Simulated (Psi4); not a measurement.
# C2H5Br (bromoethane): PBE0/6-31G(d) (spherical functions)

Aim: the vertical singlet–triplet gap of C2H5Br (bromoethane) at PBE0/6-31G* (spherical functions), from 2 runs. 

Program for the calculation: Psi4 1.11.

1 further run of the same task is left out (set aside as unsound or not needed).

**The experiment to reproduce.**

From NIST CCCBDB, for the gas: dipole moment 2.03 D.

The results are compared with them further down.

### Step 1. The structure to begin with

C2H5Br has 8 atoms, charge 0, and is taken as a singlet. SMILES: `CCBr`. The coordinates come from a PBE0-D4/def2-TZVP relaxation.

Bond lengths: C1–C2 1.506 Å, C2–Br3 1.950 Å, C1–H4 1.095 Å, C1–H5 1.091 Å, C1–H6 1.091 Å, C2–H7 1.088 Å, C2–H8 1.088 Å. Some angles: C1–C2–Br3 111.6°, C1–C2–H7 112.5°, C1–C2–H8 112.5°, Br3–C2–H7 105.3°, Br3–C2–H8 105.3°, C2–C1–H4 109.4°, C2–C1–H5 111.3°, C2–C1–H6 111.3°, H7–C2–H8 109.2°, H4–C1–H5 108.3°.

### Step 2. A single-point energy at PBE0/6-31G(d) (spherical functions)

The input, job.dat:

```
memory 1.6 GB

molecule {
  0 1
  C
  C 1 r2
  Br 2 r3 1 a3
  H 1 r4 2 a4 3 d4
  H 1 r5 4 a5 2 d5
  H 1 r6 5 a6 4 d6
  H 2 r7 1 a7 5 d7
  H 2 r8 7 a8 1 d8

  r2 = 1.505599
  r3 = 1.950126
  a3 = 111.57076
  r4 = 1.094599
  a4 = 109.36859
  d4 = 179.99616
  r5 = 1.090816
  a5 = 108.26178
  d5 = 121.38375
  r6 = 1.090824
  a6 = 108.33127
  d6 = -117.19082
  r7 = 1.088071
  a7 = 112.48287
  d7 = -57.6582
  r8 = 1.088063
  a8 = 109.17767
  d8 = 125.60797
  units angstrom
  symmetry c1
  no_reorient
  no_com
}

set {
  basis 6-31G*
  puream true
  e_convergence 1e-09
  d_convergence 1e-08
  scf_type pk
  dft_radial_points 99
  dft_spherical_points 590
}

result, w = energy("pbe0", return_wfn=True)
oeprop(w, "MULLIKEN_CHARGES", "LOWDIN_CHARGES", "MAYER_INDICES", title="PBE0")
```

On the command line:

```sh
$ psi4 -i job.dat -o job.out -n 1
```

job.out:

```text
[...]
  Running in c1 symmetry.
[...]
  Nuclear repulsion =  164.590843058370780
[...]
  Multiplicity = 1
[...]
  Nalpha       = 26
  Nbeta        = 26
[...]
    Number of basis functions: 70
[...]
   @RKS iter   1: -2652.28654478962017   -1.49313e+00   2.11891e-02 ADIIS/DIIS
[...]
   @RKS iter  11: -2652.67454634859723    1.81899e-12   2.36589e-09 DIIS
[...]
    Orbital Energies [Eh]
    ---------------------
    Doubly Occupied:
       1A   -483.204587     2A    -62.651830     3A    -56.428545
       4A    -56.425037     5A    -56.425021     6A    -10.286191
       7A    -10.232239     8A     -8.775197     9A     -6.586194
      10A     -6.573739    11A     -6.573649    12A     -2.651346
      13A     -2.647776    14A     -2.647702    15A     -2.637698
      16A     -2.637697    17A     -0.844861    18A     -0.750857
      19A     -0.637683    20A     -0.490239    21A     -0.459589
      22A     -0.419939    23A     -0.386541    24A     -0.365740
      25A     -0.285872    26A     -0.284633
[...]
  @RKS Final Energy: -2652.67454634859723
   => Energetics <=
    Nuclear Repulsion Energy =            164.5908430583707798
    One-Electron Energy =               -4015.1522116639971500
    Two-Electron Energy =                1276.1097340289134081
    DFT Exchange-Correlation Energy =     -78.2229117718844833
    Empirical Dispersion Energy =           0.0000000000000000
    VV10 Nonlocal Energy =                  0.0000000000000000
    Total Energy =                      -2652.6745463485972323
[...]
 Multipole Moments:
 ------------------------------------------------------------------------------------
     Multipole            Electronic (a.u.)      Nuclear  (a.u.)        Total (a.u.)
 ------------------------------------------------------------------------------------
 L = 1.  Multiply by 2.5417464519 to convert [e a0] to [Debye]
 Dipole X            :          0.0000519           -0.0000698           -0.0000179
 Dipole Y            :        -10.4779201           11.2749704            0.7970502
 Dipole Z            :          9.0141177           -9.4125283           -0.3984105
 Magnitude           :                                                    0.8910780
[...]
  Mulliken Charges: (a.u.)
   Center  Symbol    Alpha    Beta     Spin     Total
       1     C     3.26607  3.26607  0.00000 -0.53215
       2     C     3.20352  3.20352  0.00000 -0.40703
       3    BR    17.55008 17.55008  0.00000 -0.10016
       4     H     0.40599  0.40599  0.00000  0.18803
       5     H     0.39866  0.39866  0.00000  0.20267
       6     H     0.39867  0.39867  0.00000  0.20267
       7     H     0.38851  0.38851  0.00000  0.22299
       8     H     0.38850  0.38850  0.00000  0.22299
   Total alpha = 26.00000, Total beta = 26.00000, Total charge = -0.00000
[...]
```

Run time: 12 s. Hardware: 1 thread of Intel Xeon Platinum 8488C (Sapphire Rapids), shared host; peak memory 0.98 GiB.

### Step 3. The triplet: energy and forces at UPBE0/6-31G(d) (spherical functions)

The input, input.in:

```
memory 1600 mb

molecule {
  0 3
  C
  C 1 R2
  Br 2 R3 1 A3
  H 1 R4 2 A4 3 D4
  H 1 R5 4 A5 2 D5
  H 1 R6 5 A6 4 D6
  H 2 R7 1 A7 5 D7
  H 2 R8 7 A8 1 D8

  R2 = 1.505599
  R3 = 1.950126
  A3 = 111.57076
  R4 = 1.094599
  A4 = 109.36859
  D4 = 179.99616
  R5 = 1.090816
  A5 = 108.26178
  D5 = 121.38375
  R6 = 1.090824
  A6 = 108.33127
  D6 = -117.19082
  R7 = 1.088071
  A7 = 112.48287
  D7 = -57.6582
  R8 = 1.088063
  A8 = 109.17767
  D8 = 125.60797
  symmetry c1
  no_reorient
  no_com
}

set basis 6-31G*
set reference uks
set puream true
set e_convergence 1e-09
set d_convergence 1e-08
set scf_type pk
set dft_radial_points 99
set dft_spherical_points 590
set maxiter 200

e_tot, wfn = gradient('pbe0', return_wfn=True)
oeprop(wfn, 'MAYER_INDICES', 'DIPOLE', 'WIBERG_LOWDIN_INDICES')
print_variables()
```

On the command line:

```sh
$ psi4 -i input.in -o input.out -n 1
```

input.out (excerpt; [...] marks lines left out):

```text
[...]
  Running in c1 symmetry.
[...]
  Nuclear repulsion =  164.590843058370780
[...]
  Multiplicity = 3
[...]
  Nalpha       = 27
  Nbeta        = 25
[...]
    Number of basis functions: 70
[...]
   @UKS iter   1: -2652.02446759478971   -1.23105e+00   2.14221e-02 ADIIS/DIIS
[...]
   @UKS iter  14: -2652.46044373460882   -4.09273e-12   7.43726e-09 DIIS
[...]
   @S^2 Observed:                2.004144788E+00
[...]
  @UKS Final Energy: -2652.46044373460882
   => Energetics <=
    Nuclear Repulsion Energy =            164.5908430583707798
    One-Electron Energy =               -4013.6978975106630969
    Two-Electron Energy =                1274.8868402087953200
    DFT Exchange-Correlation Energy =     -78.2402294911121885
    Empirical Dispersion Energy =           0.0000000000000000
    VV10 Nonlocal Energy =                  0.0000000000000000
    Total Energy =                      -2652.4604437346092709
[...]
  -Total Gradient:
     Atom            X                  Y                   Z
    ------   -----------------  -----------------  -----------------
       1       -0.000009520433    -0.011424972978    -0.005229518343
       2        0.000003801968    -0.093118289159     0.056201614606
       3        0.000001408265     0.113266693920    -0.047724752990
       4       -0.000000849524    -0.000044243558     0.007393661808
       5        0.003157894723     0.002194583411     0.002271394632
       6       -0.003153341326     0.002190296437     0.002273742274
       7        0.005331747717    -0.006530441300    -0.007595174843
       8       -0.005331141137    -0.006534328349    -0.007589617810
[...]
 Multipole Moments:
 ------------------------------------------------------------------------------------
     Multipole            Electronic (a.u.)      Nuclear  (a.u.)        Total (a.u.)
 ------------------------------------------------------------------------------------
 L = 1.  Multiply by 2.5417464519 to convert [e a0] to [Debye]
 Dipole X            :          0.0000466           -0.0000698           -0.0000232
 Dipole Y            :        -10.9344712           11.2749704            0.3404992
 Dipole Z            :          9.3188508           -9.4125283           -0.0936775
 Magnitude           :                                                    0.3531503
[...]
```

It took 23 s on 1 thread of Intel Xeon Platinum 8488C (Sapphire Rapids), shared host; peak memory 0.98 GiB.

### Step 4. Summary of results

At PBE0/6-31G* (spherical functions):

```
                                        quantity           value
                           singlet: total energy  -2652.67455 Eh
                          singlet: dipole moment          2.26 D
                            singlet: HOMO energy        -7.75 eV
                            singlet: LUMO energy         0.35 eV
                          singlet: HOMO–LUMO gap         8.09 eV
                           triplet: total energy  -2652.46044 Eh
                          triplet: dipole moment          0.90 D
     triplet: HOMO energy (highest over α and β)        -2.22 eV
                                   triplet: ⟨S²⟩           2.004
               triplet: largest force on an atom      6.320 eV/Å
vertical energy of the triplet above the singlet        5.826 eV
```

At this shape the triplet lies 5.83 eV (134 kcal/mol) above the singlet. At PBE0/6-31G*: Experiment gives 2.03 D for the dipole moment (NIST CCCBDB), so the computed value is 0.23 D (12 %) too high.
